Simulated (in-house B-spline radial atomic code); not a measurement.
# Ac⁴⁸⁺: ionisation energy by several methods

How far do functionals differ on the ionisation energy of Ac⁴⁸⁺? Each run solves Ac⁴⁸⁺ and then the next ion ([Kr] 4d4).

Program: in-house B-spline radial atomic code version 1. Level of theory: scalar-relativistic (X2C), several functionals, spin-polarised; spherical all-electron atom at the radial basis limit. These are calculated values, not measurements, unless marked.

**1. Starting point**

```
element       : actinium (Z = 89)
charge        : +48
electrons     : 41
configuration : [Kr] 4d5
nucleus       : Fermi, rms radius 5.670 fm
```

Outer shells as boxes (Hund's rule):

[Kr] 4d5
```
[Kr] core
4d [↑ ][↑ ][↑ ][↑ ][↑ ]
```

Where spins are not typed, each open shell is filled with up spins first.

**2. Hartree-Fock**

Settings of the run:

```ini
Z = 89
electrons = 41.0
configuration = [Kr] 4d5
hamiltonian = x2c
method = hf
spin_polarised = True
nucleus = fermi
rms_radius = 5.669742287528599
mass_number = 227
atomic_mass = 227.027750594
speed_of_light = 137.035999084
```

Main fields of the result record, rounded:

```text
{
  "status": "converged",
  "scf [iteration, energy, orbital gradient]": [
    [1, -23956.7653824, 11.7],
    [2, -24102.7591953, 1.37],
    [3, -24105.4686104, 0.581],
    [4, -24105.9625777, 0.247],
    [5, -24106.0707523, 0.0368],
    [6, -24106.0730846, 0.000329],
    [7, -24106.0730847, 1.42e-05],
    [8, -24106.0730847, 4.93e-07]
  ],
  "energy [hartree]": {"total": -24106.0730847, "kinetic": 29352.8244716, "nuclear": -58166.8577624, "coulomb": 5064.51080672, "exact_exchange": -356.550600617},
  "orbitals [hartree, bohr; first row names the columns]": [
    ["name", "occ", "eps", "<r>", "<r^2>", "<1/r>", "r_max"],
    ["1s up", 1.0, -4033.486, 0.013406, 0.00025819, 132.37, 0.0075587],
    ["1s down", 1.0, -4033.4726, 0.013405, 0.00025818, 132.37, 0.0075587],
    ["2s up", 1.0, -821.98549, 0.059159, 0.0042182, 31.534, 0.050543],
    ["2s down", 1.0, -821.46726, 0.059144, 0.0042163, 31.546, 0.050531],
    ["2p up", 3.0, -708.79126, 0.054814, 0.0036977, 23.696, 0.042208],
    ["2p down", 3.0, -708.23444, 0.05479, 0.0036947, 23.706, 0.04219],
    ["3s up", 1.0, -270.8076, 0.15288, 0.026876, 11.323, 0.14285],
    ["3s down", 1.0, -270.57104, 0.15273, 0.026812, 11.33, 0.14285],
    ["3p up", 3.0, -238.30595, 0.15537, 0.028087, 9.2727, 0.14389],
    ["3p down", 3.0, -238.02801, 0.15512, 0.02798, 9.2825, 0.14386],
    ["3d up", 5.0, -207.22675, 0.14154, 0.023331, 8.4293, 0.11749],
    ["3d down", 5.0, -206.66366, 0.1418, 0.023406, 8.4126, 0.11782],
    ["4s up", 1.0, -122.97668, 0.31202, 0.10966, 5.1776, 0.30652],
    ["4s down", 1.0, -121.57653, 0.31238, 0.1099, 5.1631, 0.30636],
    ["4p up", 3.0, -110.96182, 0.32485, 0.11958, 4.4675, 0.31956],
    ["4p down", 3.0, -109.31575, 0.32588, 0.12028, 4.4406, 0.31969],
    ["4d up", 5.0, -98.281198, 0.32508, 0.12082, 4.0854, 0.31552]
  ],
  "sum_r [bohr^k]": {"-1": 690.0405, "1": 7.329726, "2": 2.029944},
  "specific_mass_shift [hartree m_e]": -9244.766,
  "radius_at_0.001 [bohr]": 0.8933,
  "radius_enclosing [bohr]": {"0.5": 0.1428, "0.9": 0.3703, "0.99": 0.5365},
  "slater [hartree]": {
    "F0(4p up,4p up)": 2.7587,
    "F2(4p up,4p up)": 1.4278,
    "F0(4p up,4p down)": 2.7544,
    "F2(4p up,4p down)": 1.4269,
    "F0(4p up,4d up)": 2.7542,
    "F2(4p up,4d up)": 1.4049,
    "G1(4p up,4d up)": 1.7423,
    "G3(4p up,4d up)": 1.1189,
    "F0(4p down,4p down)": 2.75,
    "F2(4p down,4p down)": 1.426,
    "F0(4p down,4d up)": 2.7499,
    "F2(4p down,4d up)": 1.4041,
    "F0(4d up,4d up)": 2.7586,
    "F2(4d up,4d up)": 1.4038,
    "F4(4d up,4d up)": 0.95776
  },
  "ionisation_energy [hartree]": 98.2371036
}
```

Wall time 0.21 s (1 thread, shared host).

The run also solves the next ion with the same method; the record keeps the difference, ionisation_energy. radius_at_0.001 is where the density falls to 0.001 electrons per bohr³.

Radial density 4πr²n(r) and radial functions P(r) = rR(r):

| r (bohr) | 4πr²n | 4p down | 4d up |
| --- | --- | --- | --- |
| 0.00115 | 36.46 | 0.0194 | 0.0001 |
| 0.00166 | 53.32 | 0.0327 | 0.0003 |
| 0.00238 | 74.56 | 0.0549 | 0.0007 |
| 0.00342 | 98.99 | 0.0926 | 0.0017 |
| 0.00492 | 121.7 | 0.1555 | 0.0044 |
| 0.00707 | 134.6 | 0.2559 | 0.0110 |
| 0.0102 | 130.7 | 0.4090 | 0.0277 |
| 0.0146 | 115.9 | 0.6102 | 0.0665 |
| 0.0210 | 114.9 | 0.8277 | 0.1542 |
| 0.0302 | 146.7 | 0.9383 | 0.3322 |
| 0.0435 | 172.8 | 0.7218 | 0.6429 |
| 0.0625 | 145.3 | 0.0024 | 1.0456 |
| 0.0898 | 136.0 | -0.9679 | 1.2859 |
| 0.129 | 155.5 | -1.2198 | 0.8622 |
| 0.186 | 87.04 | 0.0893 | -0.4829 |
| 0.267 | 60.55 | 1.8101 | -1.8277 |
| 0.384 | 42.69 | 1.8316 | -1.7747 |
| 0.552 | 5.553 | 0.6560 | -0.6985 |
| 0.793 | 0.07600 | 0.0716 | -0.0919 |
| 1.14 | 4.966e-05 | 0.0016 | -0.0027 |

Clear maxima of the radial density (full grid of the record): 0.0085, 0.043, 0.13 bohr.

X-ray form factor of the spherical density:

| sinθ/λ (1/Å) | f (electrons) |
| --- | --- |
| 0 | 41.000 |
| 0.1 | 40.851 |
| 0.2 | 40.409 |
| 0.3 | 39.690 |
| 0.4 | 38.719 |
| 0.6 | 36.163 |
| 0.8 | 33.061 |
| 1 | 29.757 |
| 1.4 | 23.640 |
| 1.8 | 19.073 |
| 2.5 | 14.289 |
| 4 | 8.213 |
| 6 | 4.935 |

**3. BLYP**

Settings: those of step 2 with these lines changed.

```diff
@@ -4,3 +4,3 @@
 hamiltonian = x2c
-method = hf
+method = b88,lyp
 spin_polarised = True
```

From the record:

```text
{
  "status": "converged",
  "scf [iteration, energy, orbital gradient]": [
    [1, -23962.9572369, 11.7],
    [2, -24105.8208382, 1.83],
    [3, -24111.0694226, 0.731],
    [4, -24111.9162318, 0.293],
    [5, -24112.0685292, 0.0594],
    [6, -24112.0754955, 0.000435],
    [7, -24112.0754959, 7.52e-06],
    [8, -24112.0754959, 2.69e-07]
  ],
  "energy [hartree]": {"total": -24112.0754959, "kinetic": 29370.2817525, "nuclear": -58184.8798767, "coulomb": 5065.07673557, "xc": -362.554107293},
  "orbitals [hartree, bohr; first row names the columns]": [
    ["name", "occ", "eps", "<r>"],
    ["1s up", 1.0, -4003.0769, 0.01341],
    ["1s down", 1.0, -4003.0724, 0.01341],
    ["2s up", 1.0, -809.8696, 0.0592],
    ["2s down", 1.0, -809.60068, 0.059193],
    ["2p up", 3.0, -698.65046, 0.054801],
    ["2p down", 3.0, -698.42417, 0.054792],
    ["3s up", 1.0, -264.98021, 0.1532],
    ["3s down", 1.0, -264.84686, 0.15314],
    ["3p up", 3.0, -233.50205, 0.15566],
    ["3p down", 3.0, -233.3539, 0.15557],
    ["3d up", 5.0, -203.53653, 0.14187],
    ["3d down", 5.0, -203.31177, 0.14184],
    ["4s up", 1.0, -120.19478, 0.31168],
    ["4s down", 1.0, -119.55424, 0.31178],
    ["4p up", 3.0, -108.69579, 0.32484],
    ["4p down", 3.0, -108.06553, 0.32512],
    ["4d up", 5.0, -96.899403, 0.3244]
  ],
  "sum_r [bohr^k]": {"-1": 690.3071, "1": 7.327914, "2": 2.028665},
  "ionisation_energy [hartree]": 98.1819645
}
```

It took 0.13 s on 1 thread, shared host.

**4. LDA (VWN5)**

Settings: those of step 3 with these lines changed.

```diff
@@ -4,3 +4,3 @@
 hamiltonian = x2c
-method = b88,lyp
+method = lda,vwn
 spin_polarised = True
```

From the record:

```text
{
  "status": "converged",
  "scf [iteration, energy, orbital gradient]": [
    [1, -23946.153149, 11.7],
    [2, -24088.4508102, 1.85],
    [3, -24093.8086154, 0.747],
    [4, -24094.6688521, 0.3],
    [5, -24094.8223296, 0.0606],
    [6, -24094.8295306, 0.000442],
    [7, -24094.8295309, 6.2e-06],
    [8, -24094.8295309, 2.33e-07]
  ],
  "energy [hartree]": {"total": -24094.8295309, "kinetic": 29333.2568931, "nuclear": -58146.7336283, "coulomb": 5063.79450334, "xc": -345.147299119},
  "orbitals [hartree, bohr; first row names the columns]": [
    ["name", "occ", "eps", "<r>"],
    ["1s up", 1.0, -3999.2015, 0.013423],
    ["1s down", 1.0, -3999.1905, 0.013423],
    ["2s up", 1.0, -809.21802, 0.059243],
    ["2s down", 1.0, -808.95587, 0.059238],
    ["2p up", 3.0, -698.44803, 0.054816],
    ["2p down", 3.0, -698.22151, 0.054809],
    ["3s up", 1.0, -264.82502, 0.15333],
    ["3s down", 1.0, -264.64853, 0.15327],
    ["3p up", 3.0, -233.47143, 0.15574],
    ["3p down", 3.0, -233.28284, 0.15565],
    ["3d up", 5.0, -203.53933, 0.14191],
    ["3d down", 5.0, -203.29896, 0.14187],
    ["4s up", 1.0, -120.11255, 0.31178],
    ["4s down", 1.0, -119.52394, 0.31188],
    ["4p up", 3.0, -108.651, 0.32489],
    ["4p down", 3.0, -108.07236, 0.32513],
    ["4d up", 5.0, -96.885934, 0.32433]
  ],
  "sum_r [bohr^k]": {"-1": 689.78, "1": 7.329301, "2": 2.029356},
  "ionisation_energy [hartree]": 98.1699242
}
```

Run time: 0.13 s. Hardware: 1 thread, shared host.

**5. BP86**

Settings: those of step 4 with these lines changed.

```diff
@@ -4,3 +4,3 @@
 hamiltonian = x2c
-method = lda,vwn
+method = b88,p86
 spin_polarised = True
```

From the record:

```text
{
  "status": "converged",
  "scf [iteration, energy, orbital gradient]": [
    [1, -23963.7920984, 11.7],
    [2, -24106.7581758, 1.82],
    [3, -24111.9553085, 0.727],
    [4, -24112.7958661, 0.29],
    [5, -24112.9477327, 0.0588],
    [6, -24112.9545757, 0.000454],
    [7, -24112.9545761, 7.88e-06],
    [8, -24112.9545761, 2.52e-07]
  ],
  "energy [hartree]": {"total": -24112.9545761, "kinetic": 29371.1683816, "nuclear": -58185.9357996, "coulomb": 5065.25992795, "xc": -363.447086046},
  "orbitals [hartree, bohr; first row names the columns]": [
    ["name", "occ", "eps", "<r>"],
    ["1s up", 1.0, -4003.1789, 0.01341],
    ["1s down", 1.0, -4003.1745, 0.01341],
    ["2s up", 1.0, -809.88279, 0.059198],
    ["2s down", 1.0, -809.61626, 0.059191],
    ["2p up", 3.0, -698.66013, 0.0548],
    ["2p down", 3.0, -698.43593, 0.05479],
    ["3s up", 1.0, -265.01053, 0.15319],
    ["3s down", 1.0, -264.87915, 0.15313],
    ["3p up", 3.0, -233.52679, 0.15565],
    ["3p down", 3.0, -233.38071, 0.15556],
    ["3d up", 5.0, -203.55179, 0.14186],
    ["3d down", 5.0, -203.32959, 0.14184],
    ["4s up", 1.0, -120.22221, 0.31166],
    ["4s down", 1.0, -119.59676, 0.31179],
    ["4p up", 3.0, -108.7214, 0.32478],
    ["4p down", 3.0, -108.1073, 0.32508],
    ["4d up", 5.0, -96.915268, 0.32434]
  ],
  "sum_r [bohr^k]": {"-1": 690.3199, "1": 7.327148, "2": 2.027949},
  "ionisation_energy [hartree]": 98.1971134
}
```

It took 0.14 s on 1 thread, shared host.

**6. Results**

| method | rung | total energy (hartree) | ΔSCF (eV) | −ε highest (eV) | ΔSCF less tabulated (eV) |
| --- | --- | --- | --- | --- | --- |
| LDA (VWN5) | LDA | -24094.8295 | 2671.34 | 2636.40 (4d up) | +32.34 |
| BLYP | GGA | -24112.0755 | 2671.67 | 2636.77 (4d up) | +32.67 |
| BP86 | GGA | -24112.9546 | 2672.08 | 2637.20 (4d up) | +33.08 |
| Hartree-Fock | Hartree-Fock | -24106.0731 | 2673.17 | 2674.37 (4d up) | +34.17 |

Tables give 2639 ± 4 eV (tabulated theoretical; NIST Atomic Spectra Database) for the ionisation energy. LDA (VWN5) misses by +32.34 eV, the least, and Hartree-Fock by +34.17 eV (1.3 %), the most. Mean absolute error by rung (exchange-only levels left out): LDA 32.34 eV, GGA 32.87 eV, Hartree-Fock 34.17 eV. All methods miss on the same side by much the same amount, which points to something that they share. Relativistic terms that these runs lack can be as large as the gaps between close methods, so the nearest may be so by luck. Spin-orbit coupling is left out. Open shells are averaged (over orientations, and over spins where the run is restricted), while tables refer to the lowest levels.

Members of this set that are not shown: 3 used exact exchange with fractional occupations of an open shell, which is unsound here.

What each method cost (CPU seconds, one thread, shared host; runs marked * also made radial tables):

| method | CPU time | miss (eV) |
| --- | --- | --- |
| LDA (VWN5) | 0.13 s | +32.34 |
| BLYP | 0.13 s | +32.67 |
| BP86 | 0.14 s | +33.08 |
| Hartree-Fock* | 0.21 s | +34.17 |
